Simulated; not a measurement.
# ZrS2: response to strain

Aim: deform ZrS2 (equal xy, yz and zx engineering shear strains of -1 %) and compute stress, forces and field gradients with LAPW, PAW and all-electron datasets made for the crystal.

Program: an electronic-structure code. Level of theory: DFT PBEsol, scalar-relativistic. These are calculated values, not measurements.

## (1) The structure to begin with

Symmetry: P-3m1, No. 164, trigonal system. Conventional cell: a = 3.630 Å, b = 3.630 Å, c = 5.850 Å, α = 90.00°, β = 90.00°, γ = 120.00°. Around Zr (site symmetry -3m) lie 6 S at 2.55 Å. Around S (site symmetry 3m) lie 3 Zr at 2.55 Å.

As a file:

```cif
data_structure
_symmetry_space_group_name_H-M 'P-3m1'
_symmetry_Int_Tables_number 164
_cell_length_a 3.6300
_cell_length_b 3.6300
_cell_length_c 5.8500
_cell_angle_alpha 90.000
_cell_angle_beta 90.000
_cell_angle_gamma 120.000
_cell_volume 66.76
loop_
_atom_site_label
_atom_site_type_symbol
_atom_site_symmetry_multiplicity
_atom_site_Wyckoff_symbol
_atom_site_fract_x
_atom_site_fract_y
_atom_site_fract_z
_atom_site_occupancy
Zr1 Zr 1 a 0.00000 0.00000 0.00000 1
S1 S 2 d 0.33333 0.66667 0.24920 1
```

The file gives the conventional cell by its symmetry; the runs use the cell typed in the input.

Atoms are numbered in the order of the input: Zr1, S2, S3.

## (2) The deformed structure

Space group P-3m1 before, P-1 after.

## (3) All-electron LAPW

Input file input.yaml:

```yaml
crystal:
  lattice:
    - [3.6299990406, -0.0181499952, -0.0181499952]
    - [-1.8307178772, 3.1527463824, -0.0066433593]
    - [-0.02925, -0.02925, 5.85]
  atoms:
    - { symbol: Zr, position: [0.0, 0.0, 0.0] }
    - { symbol: S, position: [0.3333333333, 0.6666666667, 0.2492] }
    - { symbol: S, position: [0.6666666667, 0.3333333333, 0.7508] }
kpoints:
  mp_grid: { grid: [8, 8, 4] }
  band_path:
    path:
      - [0.0, 0.0, 0.0]
      - [0.0, 0.0, 0.5]
      - [-0.5, 0.5, 0.0]
      - [0.0, 0.0, 0.0]
      - [0.0, -0.5, 0.0]
      - [-0.5, 0.0, 0.5]
      - [0.0, 0.0, 0.0]
      - [-0.5, 0.0, 0.0]
      - [0.0, -0.5, 0.5]
    npoints: 5
scf:
  occupations: { method: fermi_dirac, width: 0.02 }
hamiltonian:
  xc: pbesol
  pseudopotentials: { kind: all_electron, lapw: { basis_error: 0.001 } }
output:
  forces: true
  stress: true
  eigenvalues: true
```

Run with:

```console
$ dft run input.yaml --threads 1 --pin off --max-ram 4096MiB --backend cpu --events-out ev --progress --plain --runs-dir out
```

The log of the run:

```text
LAPW: plane waves up to 7.647 Å⁻¹, error target 1.0e-3 eV per atom; small_component_spin mean_spin; S in spheres of 1.153 Å, 14 of its electrons in bands, Dirac shells []; Zr in spheres of 1.388 Å, 28 of its electrons in bands, Dirac shells []
Engine: dft
Pseudopotentials: kind: all_electron
Pseudopotential: Zr, LAPW, valence charge 28, Koelling and Harmon's equation, gaussian nucleus
Pseudopotential: S, LAPW, valence charge 14, Koelling and Harmon's equation, gaussian nucleus
Functional definition: PBEsol
  exchange = pbesol_x
  correlation = pbesol_c
Crystal: 3 atoms, lattice volume = 66.752 Å³
Basis set: ecut = 222.7836456102253 eV, 533 PW (Γ), exchange–correlation at level 2
Bands: 34, of which v1, the nominal top of the filled ones, is band 28 counted from 1 (27 counted from 0)
Symmetry: 2 space group operations
Space group: P-1 (ITA 2), of the structure as read, at distance tolerance 4.1e-5 Å
k-points: 132 of 256
Non-local potential: Zr, projectors of the file, none
Non-local potential: S, projectors of the file, none
Initial density: superposition of atomic densities (chi_scale 0.1, normalization cell, long waves kept (reshape's long-wave potential 0.13 eV rms))
Initial wavefunctions: plane waves of lowest kinetic energy (no species holds an atomic orbital)
Functional: x = pbesol(κ = 0.804, μ = 0.12345679012345678), c = pbesol(β = 0.046)
iter 1 solved again at ethr=3.38e-3 eV; its pass at ethr=1.00e-1 eV (dr2=1.89e0 eV) is discarded
SCF iter   1: F=—  HF=-119568.424097 eV  |F-HF|=—  |Δ(HF+E_count)|=         —  Δρ=4.41e-2  dr2=1.89e0  ethr=3.38e-3  ⟨swp⟩=2.0  Hψ=29605  notcnv=0
preconditioner: auto → Resta (q_TF=auto, 2.650 Å⁻¹)  ε∞=4.6  [insulator: Δε(μ)=1.488 eV  Ē_g=9.558 eV  σ=0.020 eV  W_gap=1.00  n_scr=22 (ndim 8)  ℏωp=18.2 eV  f_vac=0.090  D(μ)=0.00/eV (n_scr^D=0)  ε∞_Penn≈4.6]
SCF iter   2: F=—  HF=-119567.770399 eV  |F-HF|=—  |Δ(HF+E_count)|=   6.54e-1  Δρ=1.76e-2  dr2=4.13e-1  ethr=3.38e-3  ⟨swp⟩=2.1  Hψ=13852  notcnv=0
SCF iter   3: F=—  HF=-119567.706617 eV  |F-HF|=—  |Δ(HF+E_count)|=   6.38e-2  Δρ=1.11e-2  dr2=1.26e-1  ethr=7.37e-4  ⟨swp⟩=2.9  Hψ=14362  notcnv=0
iter 4 solved again at ethr=1.10e-5 eV; its pass at ethr=2.25e-4 eV (dr2=6.18e-3 eV) is discarded
SCF iter   4: F=—  HF=-119567.687939 eV  |F-HF|=—  |Δ(HF+E_count)|=         —  Δρ=2.28e-3  dr2=6.15e-3  ethr=1.10e-5  ⟨swp⟩=2.0  Hψ=23529  notcnv=0
the basis was enlarged: its passes take 176.7 KiB over the memory plan, 1 of 1 planned eigensolver slots
SCF iter   5: F=—  HF=-119567.689441 eV  |F-HF|=—  |Δ(HF+E_count)|=   1.50e-3  Δρ=5.80e-4  dr2=2.64e-4  ethr=1.10e-5  ⟨swp⟩=2.3  Hψ=14185  notcnv=0
SCF iter   6: F=—  HF=-119567.689753 eV  |F-HF|=—  |Δ(HF+E_count)|=   3.12e-4  Δρ=1.41e-4  dr2=2.62e-5  ethr=4.72e-7  ⟨swp⟩=3.0  Hψ=14077  notcnv=0
SCF iter   7: F=—  HF=-119567.689783 eV  |F-HF|=—  |Δ(HF+E_count)|=   3.00e-5  Δρ=4.88e-5  dr2=2.92e-6  ethr=4.67e-8  ⟨swp⟩=3.0  Hψ=14244  notcnv=0
SCF iter   8: F=—  HF=-119567.689788 eV  |F-HF|=—  |Δ(HF+E_count)|=   5.09e-6  Δρ=1.44e-5  dr2=2.72e-7  ethr=5.21e-9  ⟨swp⟩=3.0  Hψ=14317  notcnv=0
SCF iter   9: F=-119567.689789 eV  HF=-119567.689789 eV  |F-HF|=2.37e-8  |Δ(HF+E_count)|=   2.89e-7  Δρ=3.89e-6  dr2=1.56e-8  ethr=4.86e-10  ⟨swp⟩=3.0  Hψ=14297  notcnv=0
SCF 1 converged in 9 iterations: F = -119567.689789 eV  dr2 = 1.56e-8
NSCF: frozen V_eff on 41 k-points
SCF converged after 9 iterations
Free energy (F): -119567.689789 eV
Harris-Foulkes:  -119567.689789 eV  (|F-HF|=2.37e-8)
Internal energy: -119567.689789 eV  (E = F + TS)
E sigma→0 (E₀):  -119567.689789 eV
Fermi energy:    8.785099 eV
--- Per-component energies (eV) ---
  E_band       = -6029.593778
  E_kinetic    = 122869.417856
  E_xc         = -4415.670190
  E_electrostatic = -238021.437455  (all electrons and nuclei)
  E_smearing   = -0.000000  (= −TS)
  E_closure    = 0.000000  (closes the sum)
  E_atoms      = -119546.411046  (free atoms, spherical and without spin; not in F)
  Σ components = -119567.689789   (vs F -119567.689789, Δ=0.00e0)
  Basis errors (estimates in eV, not in F): energy 4.9e-4 per atom: plane waves 4.5e-4 (2.6e-4 summed), levels above the bands 6.3e-120, relativity 5.9e-8, radial functions 3.9e-5, core shells 8.6e-7; eigenvalues (radial functions only) 1.2e-6; not estimated: angular momenta, meshes, grids; target (lapw.basis_error) 1.0e-3; muffin-tin radii S 1.153 Å, Zr 1.388 Å
--- Forces (eV/Å), atoms counted from 1 ---
  atom   1  Zr     0.00000000     0.00000000     0.00000000
  atom   2  S      0.06568895     0.10358577    -0.07301113
  atom   3  S     -0.06568895    -0.10358577     0.07301113
  max |Σ_I F_I| component: 0.00e0 eV/Å
--- Stress (GPa, compression-positive) ---
       -0.600035       0.363765       0.505870
        0.363765      -0.057341       0.778781
        0.505870       0.778781      -0.339150
  P = ⅓ Tr σ = -0.3322 GPa (-3.322 kbar)
--- Band table (eV; the first three rows and the last of 132) ---
  k-point 0: bands = ["-303.1460", "-303.1446", "-303.1415", "-195.6873", "-195.6873", "-160.5864", "-160.5849", "-160.5834", "-160.5661", "-160.5635", "-140.7409", "-140.7409", "-140.7372", "-140.7372", "-140.7351", "-140.7351", "-40.4235", "-18.5394", "-18.3735", "-18.3693", "-4.4226", "-2.8551", "3.7718", "5.5350", "5.6213", "8.2998", "8.3396", "8.4305", "9.8648", "9.9701", "10.6197", "13.2468", "13.3018", "14.0546"]
  k-point 1: bands = ["-303.1460", "-303.1446", "-303.1415", "-195.6873", "-195.6873", "-160.5864", "-160.5849", "-160.5834", "-160.5661", "-160.5635", "-140.7409", "-140.7409", "-140.7372", "-140.7372", "-140.7351", "-140.7351", "-40.4235", "-18.5398", "-18.3734", "-18.3693", "-4.2972", "-3.0603", "4.2326", "5.5588", "5.6415", "7.4924", "8.2152", "8.2751", "9.8447", "9.9501", "10.9122", "13.4454", "13.5237", "14.2664"]
  k-point 2: bands = ["-303.1460", "-303.1446", "-303.1415", "-195.6873", "-195.6873", "-160.5864", "-160.5849", "-160.5834", "-160.5661", "-160.5635", "-140.7409", "-140.7409", "-140.7372", "-140.7372", "-140.7351", "-140.7351", "-40.4235", "-18.5402", "-18.3734", "-18.3692", "-4.1193", "-3.3135", "4.9713", "5.5836", "5.6623", "6.4461", "8.1325", "8.2022", "9.8242", "9.9292", "11.0468", "13.6598", "13.7639", "14.5754"]
  k-point 131: bands = ["-303.1460", "-303.1446", "-303.1415", "-195.6873", "-195.6873", "-160.5864", "-160.5849", "-160.5834", "-160.5661", "-160.5635", "-140.7409", "-140.7409", "-140.7372", "-140.7372", "-140.7351", "-140.7351", "-40.4016", "-18.6679", "-18.4730", "-18.4318", "-3.4480", "-2.7705", "3.7302", "5.0130", "5.7426", "6.0054", "7.4954", "7.5902", "9.1332", "11.7046", "12.0551", "13.6231", "13.9480", "14.9040"]
```

Run time: 65 s. Hardware: 1 thread of Arm Neoverse V1, shared host; peak memory 0.62 GiB.

This run gives: pressure -0.33 GPa; gap 0.69 eV, indirect from Γ–T to U; largest force 0.143 eV/Å.

## (4) Frozen-core PAW

Input file input.yaml:

```yaml
crystal:
  lattice:
    - [3.6299990406, -0.0181499952, -0.0181499952]
    - [-1.8307178772, 3.1527463824, -0.0066433593]
    - [-0.02925, -0.02925, 5.85]
  atoms:
    - { symbol: Zr, position: [0.0, 0.0, 0.0] }
    - { symbol: S, position: [0.3333333333, 0.6666666667, 0.2492] }
    - { symbol: S, position: [0.6666666667, 0.3333333333, 0.7508] }
kpoints:
  mp_grid: { grid: [8, 8, 4] }
scf:
  occupations: { method: fermi_dirac, width: 0.02 }
hamiltonian:
  xc: pbesol
  pseudopotentials: { kind: paw }
output:
  forces: true
  stress: true
  eigenvalues: true
  efg: { contact_densities: true }
```

Run with:

```console
$ dft run input.yaml --threads 1 --pin off --max-ram 4096MiB --backend cpu --events-out ev --progress --plain --runs-dir out
```

The log of the run:

```text
Zr: output.efg is read without spin–orbit coupling, which moves field gradients at and beside such atoms by some per cent and up to a factor of two; PAW files take it under magnetization.noncollinear and magnetization.spin_orbit
[... 1 set-up line as earlier in the session ...]
Pseudopotentials: kind: paw
Pseudopotential: Zr, paw, valence charge 12, recommended cutoff 420 eV (normal)
Pseudopotential: S, paw, valence charge 6, recommended cutoff 420 eV (normal)
[... 3 set-up lines as earlier in the session ...]
Crystal: 3 atoms, lattice volume = 66.752 Å³
Basis set: ecut = 420 eV, 1299 PW (Γ), exchange–correlation on 50×50×80 points (8 copies of the dense FFT grid, shifted against one another)
Bands: 16, of which v1, the nominal top of the filled ones, is band 12 counted from 1 (11 counted from 0)
[... 2 set-up lines as earlier in the session ...]
k-points: 132 of 256
Non-local potential: Zr, projectors of the file, l = 0: 3, l = 1: 2, l = 2: 2, l = 3: 2
Non-local potential: S, projectors of the file, l = 0: 2, l = 1: 2, l = 2: 2
PAW form: soft (Blöchl's): semilocal exchange-correlation on the pseudo side does not see the compensation charge
PAW frozen core: Zr, regenerated for the run's functional, and the local potential with it (the file was generated under x = pbe(κ = 0.804, μ = 0.2195149727645171), c = pbe(β = 0.06672455060314922))
PAW frozen core: S, regenerated for the run's functional, and the local potential with it (the file was generated under x = pbe(κ = 0.804, μ = 0.2195149727645171), c = pbe(β = 0.06672455060314922))
PAW one-centre angular grid: Zr, 590 points (default); XC on 64 Gauss nodes
PAW one-centre angular grid: S, 110 points (default); XC on 64 Gauss nodes
Initial density: superposition of atomic densities (neutral atoms: chi_scale 0, normalization atom), corrected by the library's trained network
Initial wavefunctions: pseudopotential atomic-orbital guess
[... 1 set-up line as earlier in the session ...]
SCF iter   1: F=—  HF=-5903.157558 eV  |F-HF|=—  |Δ(HF+E_count)|=         —  Δρ=5.38e-3  dr2=4.16e-2  ethr=1.77e-3  ⟨swp⟩=6.1  Hψ=11798  notcnv=0
preconditioner: auto → Resta (q_TF=auto, 2.301 Å⁻¹)  ε∞=6.4  [insulator: Δε(μ)=0.615 eV  Ē_g=7.788 eV  σ=0.020 eV  W_gap=1.00  n_scr=22 (ndim 8)  ℏωp=18.2 eV  f_vac=0.014  D(μ)=0.00/eV (n_scr^D=0)  ε∞_Penn≈6.4]
SCF iter   2: F=—  HF=-5903.149497 eV  |F-HF|=—  |Δ(HF+E_count)|=   8.06e-3  Δρ=1.72e-3  dr2=1.97e-3  ethr=1.73e-4  ⟨swp⟩=2.0  Hψ=3613  notcnv=0
SCF iter   3: F=—  HF=-5903.149332 eV  |F-HF|=—  |Δ(HF+E_count)|=   1.65e-4  Δρ=8.62e-4  dr2=5.12e-4  ethr=8.20e-6  ⟨swp⟩=2.2  Hψ=3094  notcnv=0
SCF iter   4: F=—  HF=-5903.149344 eV  |F-HF|=—  |Δ(HF+E_count)|=   1.24e-5  Δρ=1.28e-4  dr2=1.11e-5  ethr=2.13e-6  ⟨swp⟩=2.5  Hψ=3465  notcnv=0
SCF iter   5: F=—  HF=-5903.149406 eV  |F-HF|=—  |Δ(HF+E_count)|=   6.15e-5  Δρ=2.92e-5  dr2=8.31e-7  ethr=4.62e-8  ⟨swp⟩=2.2  Hψ=3099  notcnv=0
SCF iter   6: F=-5903.149407 eV  HF=-5903.149407 eV  |F-HF|=3.76e-8  |Δ(HF+E_count)|=   1.18e-6  Δρ=6.83e-6  dr2=5.86e-8  ethr=4.17e-10  ⟨swp⟩=6.0  Hψ=10249  notcnv=0
SCF 1 converged in 6 iterations: F = -5903.149407 eV  dr2 = 5.86e-8
SCF converged after 6 iterations
Free energy (F): -5903.149407 eV
Harris-Foulkes:  -5903.149407 eV  (|F-HF|=3.76e-8)
Internal energy: -5903.149407 eV  (E = F + TS)
E sigma→0 (E₀):  -5903.149407 eV
Fermi energy:    7.658752 eV
--- Per-component energies (eV) ---
  E_band       = -160.414658
  E_kinetic    = 546.637559
  E_local      = -1280.399649  (includes V_loc(G=0)·N_el)
  E_nonlocal   = 136.699567
  E_hartree    = 446.650044
  E_xc         = -353.525082
  E_vxc        = -366.075172  (∫ρ·V_xc dr)
  E_paw        = -4067.729619  (= ΣΔE_a)
  E_vpaw       = -90.582677  (= ΣTr[D̂ρ^β])
  E_aug_tail   = 0.000025  (compensation charges beyond the density's cutoff)
  E_ewald      = -1331.771872
  E_core_change = 0.289619  (= ΣΔE_core)
  E_smearing   = -0.000000  (= −TS)
  E_closure    = 0.000000  (closes the sum)
  Σ components = -5903.149407   (vs F -5903.149407, Δ=0.00e0)
--- Forces (eV/Å), atoms counted from 1 ---
  atom   1  Zr     0.00000000     0.00000000     0.00000000
  atom   2  S      0.06570024     0.10357107    -0.07492697
  atom   3  S     -0.06570024    -0.10357107     0.07492697
  max |Σ_I F_I| component: 0.00e0 eV/Å
--- Stress (GPa, compression-positive) ---
       -0.622344       0.363968       0.506144
        0.363968      -0.080055       0.778870
        0.506144       0.778870      -0.355983
  P = ⅓ Tr σ = -0.3528 GPa (-3.528 kbar)
--- PAW observables at the nuclei: V_zz in 10²¹ V/m², potentials from the cell's mean, atoms counted from 1 ---
  atom   1  Zr V_zz =    -1.769666   η = 0.5267   by run symmetry: allowed
            electrostatic potential = -5920.747338 V   contact ρ = 489714.881152 e/Å³
  atom   2  S  V_zz =    -0.431813   η = 0.7833   by run symmetry: allowed
            electrostatic potential = -1634.292072 V   contact ρ = 19701.327317 e/Å³
  atom   3  S  V_zz =    -0.431813   η = 0.7833   by run symmetry: allowed
            electrostatic potential = -1634.292072 V   contact ρ = 19701.327317 e/Å³
--- Band table (eV; the first three rows and the last of 132) ---
  k-point 0: bands = ["-41.5528", "-19.6676", "-19.5019", "-19.4977", "-5.5499", "-3.9818", "2.6453", "4.4078", "4.4941", "7.1737", "7.2135", "7.3045", "8.7370", "8.8423", "9.4925", "12.1201"]
  k-point 1: bands = ["-41.5528", "-19.6680", "-19.5019", "-19.4977", "-5.4246", "-4.1869", "3.1063", "4.4316", "4.5142", "6.3658", "7.0892", "7.1491", "8.7170", "8.8223", "9.7858", "12.3186"]
  k-point 2: bands = ["-41.5528", "-19.6684", "-19.5019", "-19.4977", "-5.2468", "-4.4400", "3.8457", "4.4563", "4.5351", "5.3186", "7.0065", "7.0762", "8.6964", "8.8015", "9.9207", "12.5329"]
  k-point 131: bands = ["-41.5309", "-19.7963", "-19.6012", "-19.5603", "-4.5756", "-3.8974", "2.6031", "3.8864", "4.6156", "4.8793", "6.3690", "6.4647", "8.0062", "10.5760", "10.9267", "12.4958"]
```

It took 8.9 s on 1 thread of Arm Neoverse V1, shared host; peak memory 0.44 GiB.

Result: pressure -0.35 GPa; gap on the k mesh 0.70 eV; largest force 0.144 eV/Å; Vzz Zr1 -1.77 (η = 0.53), S2 -0.43 (η = 0.78) (10²¹ V/m²).

(Continued in part 2 of 2.)
